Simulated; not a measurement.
# CsBH: a trial structure relaxed, part 3 of 3

The task: take a trial cell of CsBH to zero force and stress, then test the end with a random kick.

DFT PBE, scalar-relativistic, plane waves, PAW. Earlier steps stand in the parts before.

## (7) Relaxation repeated from the relaxed cell

Input file input.yaml:

```yaml
crystal:
  lattice:
    - [4.2923605629, 2.5e-09, 0.0]
    - [-2.1461802836, 3.7172932884, 0.0]
    - [0.0, 0.0, 32.8678222]
  atoms:
    - { symbol: Cs, position: [0.0, 0.0, 0.2557079498] }
    - { symbol: B, position: [0.0, 0.0, 0.3560787471] }
    - { symbol: H, position: [0.6666666667, 0.3333333333, 0.2249496601] }
  periodic: [true, true, false]
basis:
  ecutwfc: 420
kpoints:
  mp_grid: { grid: [12, 12, 1] }
hamiltonian:
  xc: pbe
scf:
  occupations: { method: gaussian, width: 0.1 }
output:
  forces: true
  stress: true
  eigenvalues: true
  write_density: true
  write_potential: true
  elf: true
  volumetric_format: npy
relax:
  adjacent_minimum: "off"
  f_tol: 0.01
  max_steps: 80
  cell: { stress_2d_tol: 0.02 }
```

Launch:

```
dft run input.yaml --threads 1 --pin off --max-ram 2048MiB --backend cpu --events-out ev --progress --plain --runs-dir out
```

What it wrote:

```text
Warning: RAYON_NUM_THREADS=1 ignored (pool sized by the plan → 1); use --threads N
Engine: dft, aarch64-unknown-linux-gnu
Pseudopotentials: kind: paw
Pseudopotential: Cs, paw, valence charge 9, recommended cutoff 420 eV (normal), Cs.paw
Pseudopotential: B, paw, valence charge 3, recommended cutoff 420 eV (normal), B.paw
Pseudopotential: H, paw, valence charge 1, recommended cutoff 420 eV (normal), H.paw
Functional definition: PBE
  parameter kappa = 0.804
  parameter beta = 0.06672455060314922
  exchange = pbe_x(kappa = kappa, mu = beta*pi^2/3)
  correlation = pbe_c(beta = beta)
Crystal: 3 atoms, lattice volume = 524.438 Å³
Basis set: ecut = 420 eV, 10231 PW (Γ), exchange–correlation on 60×60×450 points (8 copies of the dense FFT grid, shifted against one another)
Bands: 11, of which v1, the nominal top of the filled ones, is band 7 counted from 1 (6 counted from 0)
Symmetry: 6 space group operations
Space group: P3m1 (ITA 156), of the structure as read, at distance tolerance 8.1e-5 Å
k-points: 19 of 144 (time reversal used)
Non-local potential: Cs, projectors of the file, l = 0: 3, l = 1: 2, l = 2: 2, l = 3: 2
Non-local potential: B, projectors of the file, l = 0: 2, l = 1: 2, l = 2: 1
Non-local potential: H, projectors of the file, l = 0: 2, l = 1: 1
PAW form: soft (Blöchl's): semilocal exchange-correlation on the pseudo side does not see the compensation charge
PAW one-centre angular grid: Cs, 194 points (default); XC on 64 Gauss nodes
PAW one-centre angular grid: B, 110 points (default); XC on 64 Gauss nodes
PAW one-centre angular grid: H, 110 points (default); XC on 64 Gauss nodes
Initial density: superposition of atomic densities (neutral atoms: chi_scale 0, normalization atom), corrected by the library's trained network
Initial wavefunctions: pseudopotential atomic-orbital guess
Functional: x = pbe(κ = 0.804, μ = 0.2195149727645171), c = pbe(β = 0.06672455060314922)
SCF iter   1: F=—  HF=-5836.402627 eV  |F-HF|=—  |Δ(HF+E_count)|=         —  Δρ=5.95e-3  dr2=8.09e-1  ethr=1.77e-3  ⟨swp⟩=11.2  Hψ=2237  notcnv=0
preconditioner: auto → LDOS  [metal: Δε(μ)=0.075 eV  Ē_g=7.858 eV  σ=0.100 eV  W_gap=0.39  n_scr=14 (ndim 8)  ℏωp=5.4 eV  f_vac=0.748  D(μ)=2.66/eV (n_scr^D=10)  β→1.0]
SCF iter   2: F=—  HF=-5836.952622 eV  |F-HF|=—  |Δ(HF+E_count)|=   5.50e-1  Δρ=3.06e-2  dr2=4.76e1  ethr=1.77e-3  ⟨swp⟩=4.2  Hψ=623  notcnv=0  recentre
SCF iter   3: F=—  HF=-5836.385995 eV  |F-HF|=—  |Δ(HF+E_count)|=   5.67e-1  Δρ=5.02e-3  dr2=6.79e-1  ethr=1.77e-3  ⟨swp⟩=3.5  Hψ=520  notcnv=0
SCF iter   4: F=—  HF=-5836.349983 eV  |F-HF|=—  |Δ(HF+E_count)|=   3.60e-2  Δρ=3.38e-3  dr2=4.53e-1  ethr=1.77e-3  ⟨swp⟩=1.8  Hψ=404  notcnv=0
SCF iter   5: F=—  HF=-5836.320635 eV  |F-HF|=—  |Δ(HF+E_count)|=   2.93e-2  Δρ=1.63e-3  dr2=1.42e-1  ethr=1.77e-3  ⟨swp⟩=2.1  Hψ=289  notcnv=0
SCF iter   6: F=—  HF=-5836.314114 eV  |F-HF|=—  |Δ(HF+E_count)|=   6.52e-3  Δρ=2.75e-4  dr2=1.61e-3  ethr=1.09e-3  ⟨swp⟩=1.8  Hψ=364  notcnv=0
SCF iter   7: F=—  HF=-5836.316384 eV  |F-HF|=—  |Δ(HF+E_count)|=   2.27e-3  Δρ=1.52e-3  dr2=1.12e-1  ethr=1.24e-5  ⟨swp⟩=2.6  Hψ=423  notcnv=0
SCF iter   8: F=—  HF=-5836.313886 eV  |F-HF|=—  |Δ(HF+E_count)|=   2.50e-3  Δρ=2.45e-4  dr2=3.39e-4  ethr=1.24e-5  ⟨swp⟩=1.5  Hψ=247  notcnv=0
SCF iter   9: F=—  HF=-5836.313950 eV  |F-HF|=—  |Δ(HF+E_count)|=   6.37e-5  Δρ=2.20e-4  dr2=2.58e-3  ethr=2.61e-6  ⟨swp⟩=2.5  Hψ=300  notcnv=0  recentre
SCF iter  10: F=—  HF=-5836.313886 eV  |F-HF|=—  |Δ(HF+E_count)|=   6.39e-5  Δρ=1.05e-4  dr2=1.23e-4  ethr=2.61e-6  ⟨swp⟩=1.2  Hψ=224  notcnv=0
SCF iter  11: F=—  HF=-5836.313883 eV  |F-HF|=—  |Δ(HF+E_count)|=   2.36e-6  Δρ=3.29e-5  dr2=1.38e-5  ethr=9.47e-7  ⟨swp⟩=1.3  Hψ=222  notcnv=0
SCF iter  12: F=—  HF=-5836.313811 eV  |F-HF|=—  |Δ(HF+E_count)|=   7.23e-5  Δρ=2.64e-5  dr2=4.73e-5  ethr=1.06e-7  ⟨swp⟩=2.1  Hψ=280  notcnv=0
SCF iter  13: F=—  HF=-5836.313810 eV  |F-HF|=—  |Δ(HF+E_count)|=   7.98e-7  Δρ=2.02e-5  dr2=2.38e-5  ethr=1.06e-7  ⟨swp⟩=1.2  Hψ=219  notcnv=0
SCF iter  14: F=—  HF=-5836.313810 eV  |F-HF|=—  |Δ(HF+E_count)|=   5.96e-7  Δρ=2.92e-6  dr2=5.49e-7  ethr=1.06e-7  ⟨swp⟩=1.2  Hψ=215  notcnv=0
SCF iter  15: F=-5836.313809 eV  HF=-5836.313810 eV  |F-HF|=6.36e-8  |Δ(HF+E_count)|=   2.46e-8  Δρ=1.41e-6  dr2=7.24e-8  ethr=7.69e-10  ⟨swp⟩=13.6  Hψ=2108  notcnv=0
SCF 1 converged in 15 iterations: F = -5836.313809 eV  dr2 = 7.24e-8
relax step   1: F+E_penalty+E_count = -5836.31380949 eV  Δ(F+E_penalty+E_count) = +0.000e0 eV  max|allowed force component| = 1.932e-3 eV/Å  Δτ_max = 0.0000 Å  P = -0.002 N/m  Ω = 524.438 Å³  fix = [c, alpha, beta]  reactions: c -0.000 N/m  (15 SCF iters, dr2 threshold 1.00e-7 eV, accepted)
Initial density: handed on by an earlier stage of this run
Initial wavefunctions: pseudopotential atomic-orbital guess (no wavefunctions were taken with the density)
iter 1 solved again at ethr=2.37e-6 eV; its pass at ethr=3.10e-3 eV (dr2=3.08e-4 eV) is discarded
SCF iter   1: F=—  HF=-5836.313883 eV  |F-HF|=—  |Δ(HF+E_count)|=         —  Δρ=1.37e-6  dr2=2.52e-8  ethr=2.37e-6  ⟨swp⟩=3.9  Hψ=2852  notcnv=0
eigensolver tolerance schedule: the retry pair's looser diagonalisation over-reported the residual by 12240.82 of it (diagonalisation noise at an unbounded share of the residual, at the tolerance the schedule requests for it); recorded, not acted on — ethr = c·dr2/N_el stays at c = 1.0e-1
preconditioner: auto → LDOS  [metal: Δε(μ)=0.053 eV  Ē_g=7.621 eV  σ=0.100 eV  W_gap=0.28  n_scr=14 (ndim 8)  ℏωp=5.4 eV  f_vac=0.748  D(μ)=4.31/eV (n_scr^D=12)  β→1.0]
SCF iter   2: F=—  HF=-5836.313810 eV  |F-HF|=—  |Δ(HF+E_count)|=   7.32e-5  Δρ=1.15e-6  dr2=3.97e-8  ethr=1.94e-10  ⟨swp⟩=4.9  Hψ=607  notcnv=0
SCF iter   3: F=—  HF=-5836.313810 eV  |F-HF|=—  |Δ(HF+E_count)|=  4.44e-10  Δρ=6.93e-7  dr2=1.36e-8  ethr=1.94e-10  ⟨swp⟩=1.1  Hψ=210  notcnv=0
SCF iter   4: F=—  HF=-5836.313810 eV  |F-HF|=—  |Δ(HF+E_count)|=   8.58e-9  Δρ=1.36e-7  dr2=1.46e-10  ethr=1.04e-10  ⟨swp⟩=1.1  Hψ=211  notcnv=0
SCF iter   5: F=—  HF=-5836.313810 eV  |F-HF|=—  |Δ(HF+E_count)|=  9.29e-10  Δρ=6.64e-8  dr2=3.39e-11  ethr=1.12e-12  ⟨swp⟩=3.2  Hψ=411  notcnv=0
SCF iter   6: F=—  HF=-5836.313810 eV  |F-HF|=—  |Δ(HF+E_count)|=  4.70e-10  Δρ=3.92e-8  dr2=1.18e-11  ethr=1.00e-12  ⟨swp⟩=2.4  Hψ=327  notcnv=0
SCF iter   7: F=—  HF=-5836.313810 eV  |F-HF|=—  |Δ(HF+E_count)|=  5.28e-11  Δρ=1.62e-8  dr2=7.04e-12  ethr=1.00e-12  ⟨swp⟩=1.2  Hψ=212  notcnv=0
SCF iter   8: F=-5836.313810 eV  HF=-5836.313810 eV  |F-HF|=4.55e-12  |Δ(HF+E_count)|=  8.19e-12  Δρ=3.66e-9  dr2=2.71e-13  ethr=1.00e-12  ⟨swp⟩=10.1  Hψ=1451  notcnv=0
SCF 2 converged in 8 iterations: F = -5836.313810 eV  dr2 = 2.71e-13
relax step   2: F+E_penalty+E_count = -5836.31380956 eV  Δ(F+E_penalty+E_count) = -6.557e-8 eV  max|allowed force component| = 1.973e-3 eV/Å  Δτ_max = 0.0000 Å  P = -0.002 N/m  Ω = 524.438 Å³  fix = [c, alpha, beta]  reactions: c -0.000 N/m  stress off target by 2.27e-3 N/m on what of the cell is left free  SCF on the basis re-selected at this cell (its energy is not comparable with the rows above)  (8 SCF iters)
basis re-selected at this cell: Δ(F+E_penalty+E_count) = -6.557e-8 eV, ΔP = +0.000 N/m vs the last step (what re-selecting the basis moved, of the pressure what is left beyond the Pulay correction that the steps carried, after the strain that the cell walked since its last selection, with what the two solves' SCF thresholds leave and, on support functions, any second-order correction that the steps lacked; it is no measure of the basis error at this ecutwfc). This SCF's stress stands 2.27e-3 N/m from its target on what of the cell is left free (relax.cell.stress_2d_tol is 2.00e-2 N/m) and its largest allowed force component is 1.97e-3 eV/Å (relax.f_tol is 1.00e-2 eV/Å): within both
WARN: The output density's exchange-correlation potential varies sharply where the density is thin. Do not read a vacuum level from v_tot or v_xc, or from such a field of the output density. On a cell that repeats whose density bears no net charge and no dipole along the vacuum's axis use v_es (v_loc + v_h of the components); under efield.dipole_correction with no amplitude use v_es + v_field, which holds any external_charges[].barrier, or the levels of the report's work_function block, which leave it out; under a non-zero efield.amplitude the vacuum is tilted and has no level; on a cell that repeats and bears such a dipole with no correction it is tilted too, and efield.dipole_correction with no amplitude gives each side of its ramp a level where efield: is served; in a cell that repeats whose density bears a net charge (total_charge, or a fill off its count) it is curved and has none; of a slab under crystal.periodic whose density bears no net charge use v_es, which has a level on each side, short of where the two are joined; of another it falls or rises all the way out and has none; of a slab beside external_charges read slab_vacuum_level instead, which it has where they leave it neutral. The grid or the basis barely resolves most such structure, and the values can differ between equally converged runs; as a rule a tighter scf.convergence.dr2_threshold does not remove it. Where the density itself ripples (under the LDA too) a higher basis.ecutwfc lessens it. The files hold the spikes' plane waves up to the density's cutoff. Files: v_tot_of_output_density and the like, and their columns of v_z.tsv (output.write_potential); v_xc_of_output_density and the like, and their columns of v_comp_z.tsv (output.write_potential_components). Measured: with its Gaussian average of σ = 0.25 Å subtracted twice, the exchange-correlation potential is over 0.1 eV at 46 of the grid points where the equally averaged density (valence and model cores) is under 1e-3 e/Å³, and 0.254 eV at the most among them, at an averaged density of 9.7e-4 e/Å³. The input density's (outcome.potential() and, of a run that writes arrays, v_tot and v_xc) is over 0.1 eV, so measured, at 46 points of its own thin density, 0.254 eV at the most. See output.write_potential in the manual, Limitations
SCF converged after 8 iterations
Free energy (F): -5836.313810 eV
Harris-Foulkes:  -5836.313810 eV  (|F-HF|=4.55e-12)
Internal energy: -5836.292252 eV  (E = F + TS)
E sigma→0 (E₀):  -5836.303031 eV
Entropy (-TS):   -0.021557 eV (-7.186 meV/atom)
Fermi energy:    -4.653576 eV
--- Per-component energies (eV) ---
  E_band       = -163.889634
  E_kinetic    = 186.584126
  E_local      = -6533.060959  (includes V_loc(G=0)·N_el)
  E_nonlocal   = 48.848569
  E_hartree    = 3162.311760
  E_xc         = -208.687383
  E_vxc        = -167.139236  (∫ρ·V_xc dr)
  E_paw        = -5145.496365  (= ΣΔE_a)
  E_vpaw       = -23.744531  (= ΣTr[D̂ρ^β])
  E_aug_tail   = -0.001113  (compensation charges beyond the density's cutoff)
  E_ewald      = 2653.209113
  E_smearing   = -0.021557  (= −TS)
  E_closure    = -0.000000  (closes the sum)
  Σ components = -5836.313810   (vs F -5836.313810, Δ=0.00e0)
--- Forces (eV/Å), atoms counted from 1 ---
  atom   1  Cs    -0.00000000    -0.00000000    -0.00197280
  atom   2  B      0.00000000    -0.00000000     0.00054388
  atom   3  H     -0.00000000    -0.00000000     0.00142883
  max |Σ_I F_I| component: 7.84e-8 eV/Å
--- 2D stress c σ (N/m, compression-positive) ---
       -0.002268      -0.000000      -0.000000
        0.000000      -0.002268       0.000000
        0.000000       0.000000       0.000000
  P = ½ c Tr σ = -0.0023 N/m
--- Band table (eV; the first three rows and the last of 19) ---
  k-point 0: bands = ["-25.9806", "-13.0860", "-12.3726", "-12.3726", "-10.3304", "-5.6374", "-4.5853", "-3.3453", "-3.3453", "-1.0701", "-0.7141"]
  k-point 1: bands = ["-25.9744", "-13.0731", "-12.4500", "-12.3869", "-10.3021", "-5.5502", "-4.5635", "-3.4946", "-3.3703", "-1.0338", "-0.6403"]
  k-point 2: bands = ["-25.9572", "-13.0379", "-12.6501", "-12.4255", "-10.2226", "-5.3416", "-4.5051", "-3.8606", "-3.4369", "-0.9878", "-0.4379"]
  k-point 18: bands = ["-25.8733", "-13.1384", "-12.9946", "-12.8527", "-9.7807", "-4.7812", "-4.6048", "-4.5308", "-4.1700", "-0.1740", "-0.1267"]
--- Relaxed structure (1 steps of the walk, 1 accepted, 1 SCFs on fresh bases) ---
  F+E_penalty+E_count = -5836.31380956 eV   max|allowed force component| = 1.973e-3 eV/Å   (the final SCF, on the basis selected at the relaxed cell)
  cell:  # Å, volume = 524.4378 Å³
    - [4.292360562886217, 2.491303132734156e-9, 0.0]
    - [-2.1461802836006405, 3.717293288416285, 0.0]
    - [0.0, 0.0, 32.8678222]
  atoms:
    - { symbol: Cs, position: [-2.467162277070449e-17, 0.0, 0.2557079498] }
    - { symbol: B, position: [-2.467162277070449e-17, 0.0, 0.3560787471] }
    - { symbol: H, position: [0.6666666666666667, 0.3333333333333333, 0.2249496601] }
```

Run time: 36 s. Hardware: 1 thread of Arm Neoverse V2, shared host; peak memory 0.6 GiB.

The steps of the relaxation:

```csv
step,energy from step 1 (eV/cell),largest force component (eV/Å),area (Å²)
1,0.0000,0.0019,15.956
2,0.0000,0.0020,15.956
```

Step 1 is the start. The plane-wave basis is chosen anew at step 2, where the geometry repeats and the energy can jump.

```csv
,before,after
a (Å),4.292,4.292
b (Å),4.292,4.292
γ (°),120.0,120.0
area (Å²/atom),5.32,5.32
thickness between outermost nuclei (Å),4.31,4.31
shortest distance (Å),2.676,2.676
layer group,p3m1 (No. 69),p3m1 (No. 69)
```

Density in a lattice plane of the grid's cell (edges 4.29 and 32.87 Å, at 1.000 of the third edge), which holds Cs and B.

Ten even steps from '0' (0.00 e/Å³) to '9' (1.08 e/Å³):
```
000000
000000
000000
000000
000000
000000
000000
000000
000000
000000
000000
000000
330003
100000
191019
000000
000000
000000
000000
000000
```
Columns run along the first of these edges and rows up along the second, over one cell in 6 and 20 even steps from the bottom left corner. Atoms in the plane (fractional): Cs at (1.00, 0.26), B at (1.00, 0.36).

ELF in the same plane.

Ten even steps from ' ' (0.00) to '@' (0.94):
```
            
            
            
            
            
            
            
            
            
            
            
====..  ..==
  @@##..##@@
==::      ::
  %%==  ==%%
::  ..%%..  
            
            
            
            
```
Columns run along the first of these edges and rows up along the second, over one cell in 6 and 20 even steps from the bottom left corner. Atoms in the plane (fractional): Cs at (1.00, 0.26), B at (1.00, 0.36).

Both are smooth fields of the valence electrons: close to the nuclei they are not physical.

The highest ELF values outside the cores: 1.00 beside H, off the lines to its neighbours, 1.0 Å from H; 1.00 at H; 0.96 beside B, off the lines to its neighbours, 0.9 Å from B.

## (8) Kick test: the unmoved cell on a coarse mesh

Input file input.yaml:

```yaml
crystal:
  lattice:
    - [8.5847211258, 5.0e-09, 0.0]
    - [-2.1461802836, 3.7172932884, 0.0]
    - [0.0, 0.0, 32.8678222]
  atoms:
    - { symbol: Cs, position: [0.5, 0.0, 0.2557079498] }
    - { symbol: Cs, position: [0.0, 0.0, 0.2557079498] }
    - { symbol: B, position: [0.5, 0.0, 0.3560787471] }
    - { symbol: B, position: [0.0, 0.0, 0.3560787471] }
    - { symbol: H, position: [0.3333333333, 0.3333333333, 0.2249496601] }
    - { symbol: H, position: [0.8333333333, 0.3333333333, 0.2249496601] }
  periodic: [true, true, false]
basis:
  ecutwfc: 420
kpoints:
  mp_grid: { grid: [6, 6, 1] }
hamiltonian:
  xc: pbe
scf:
  occupations: { method: gaussian, width: 0.2 }
  lower_state_search: "off"
output:
  forces: true
  stress: true
  eigenvalues: true
```

Launch:

```
dft run input.yaml --threads 1 --pin off --max-ram 2048MiB --backend cpu --events-out ev --progress --plain --runs-dir out
```

What it wrote, cut to the lines that bear on the results:

```text
Warning: RAYON_NUM_THREADS=1 ignored (pool sized by the plan → 1); use --threads N
[...]
[... 5 set-up lines as earlier in the session ...]
[...]
Crystal: 6 atoms, lattice volume = 1048.876 Å³
[...]
--- 2D stress c σ (N/m, compression-positive) ---
        0.038430      -0.014860       0.000000
       -0.014860       0.055589       0.000000
        0.000000       0.000000       0.000000
  P = ½ c Tr σ = 0.0470 N/m
--- Band table (eV; the first three rows and the last of 16) ---
  k-point 0: bands = ["-26.0116", "-25.9162", "-13.3962", "-13.1114", "-12.9028", "-12.6118", "-12.4068", "-12.4068", "-10.3282", "-9.8426", "-5.6834", "-5.1958", "-4.9093", "-4.5822", "-4.2085", "-3.6864", "-3.3429", "-3.3426", "-1.2285"]
[...]
```

It took 37 s on 1 thread of Arm Neoverse V2, shared host; peak memory 0.9 GiB.

The cell holds 6 atoms, 2 times the relaxed one.

## (9) Outcome

The summary covers parts 1 to 3. Changes of volume or cell count from the first structure of part 1.

```
                                                              quantity                                 value
                                symmetry at the end (tolerance 0.05 Å)             layer group p3m1 (No. 69)
                                                          relaxed cell  a = 4.292 Å, b = 4.292 Å, γ = 120.0°
                                                                  area                          5.32 Å²/atom
                                    thickness between outermost nuclei                                4.31 Å
energy over the elements (uncorrected; H, N, O, F and Cl as molecules)                         +2.08 eV/atom
                                                       gap on the mesh                          none (metal)
```

**Reading.** The layer group p3m1 (No. 69) is kept, and the area per atom shrinks by 25.1 % from the first guess. With a positive formation energy it can't be a ground state. No finished test with a distortion of lower symmetry is shown, so the end may be a saddle point. The last relaxation has no spin, and with this many d or unpaired electrons a magnetic state may lie lower.
